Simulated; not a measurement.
# SnO2: the cost of one run

Program: an electronic-structure code. Level of theory: DFT PBEsol, scalar-relativistic, plane waves, PAW. These are calculated values, not measurements.

## 1. The structure to begin with

The structure is trigonal, space group R-3m (No. 166). Conventional cell: a = 3.234 Å, b = 3.234 Å, c = 14.402 Å, α = 90.00°, β = 90.00°, γ = 120.00°. Around Sn (site symmetry -3m) lie 6 O at 2.13 Å. Around O (site symmetry 3m) lie 3 Sn at 2.13 Å.

As a file:

```cif
data_structure
_symmetry_space_group_name_H-M 'R-3m:H'
_symmetry_Int_Tables_number 166
_cell_length_a 3.2342
_cell_length_b 3.2342
_cell_length_c 14.4018
_cell_angle_alpha 90.000
_cell_angle_beta 90.000
_cell_angle_gamma 120.000
_cell_volume 130.46
loop_
_atom_site_label
_atom_site_type_symbol
_atom_site_symmetry_multiplicity
_atom_site_Wyckoff_symbol
_atom_site_fract_x
_atom_site_fract_y
_atom_site_fract_z
_atom_site_occupancy
Sn1 Sn 3 b 0.66667 0.33333 0.83333 1
O1 O 6 c 0.33333 0.66667 0.90384 1
```

Source of the structure: the Materials Project (structure only).

## 8. Plan of the scan

The energy is mapped over two normal modes frozen in (zone-centre modes of the cell shown).

The axes are (1) amplitude of mode 4 (399 cm⁻¹), largest displacement: 5 values from −0.112 Å; (2) amplitude of mode 5 (399 cm⁻¹), largest displacement: 5 values from −0.112 Å.

Nothing else is relaxed (the cell and all other modes fixed). Energies count from the relaxed high-symmetry cell. Points are written as (first, second).

Displacement patterns for an amplitude of 1 (Å):

```csv
atom,x1,y1,z1,x2,y2,z2
Sn1,-0.270,0.000,0.000,0.000,-0.270,0.000
O2,1.000,0.000,0.000,0.000,1.000,0.000
O3,1.000,0.000,0.000,0.000,1.000,0.000
```

(The set-up runs are not shown.)

## 9. The run at (0.000 Å, −0.112 Å)

Input file input.yaml:

```yaml
crystal:
  lattice:
    - [1.6053951392, 0.9268753158, 4.4103567215]
    - [-1.6053951392, 0.9268753158, 4.4103567215]
    - [0.0, -1.8537506316, 4.4103567215]
  atoms:
    - { symbol: Sn, position: [0.5054285143, 0.5054285143, 0.4891429714] }
    - { symbol: O, position: [0.2212984583, 0.2212984583, 0.2817165092] }
    - { symbol: O, position: [0.7384228411, 0.7384228411, 0.798840892] }
basis:
  ecutwfc: 520.0
kpoints:
  mp_grid: { grid: [12, 12, 12] }
hamiltonian:
  xc: pbesol
  pseudopotentials: { kind: paw, paw: { folder: soft_1 } }
scf:
  occupations: { method: gaussian, width: 0.05 }
output:
  forces: true
  stress: true
  eigenvalues: true
  write_density: true
  write_potential: true
  elf: true
  volumetric_format: npy
```

On the command line:

```console
$ dft run input.yaml --threads 1 --pin off --max-ram 2048MiB --backend cpu --events-out ev --progress --plain --runs-dir out
```

What time and memory should one allow on 1 thread of AMD EPYC, shared host?

About 1.9 min, with a peak of 0.72 GiB.
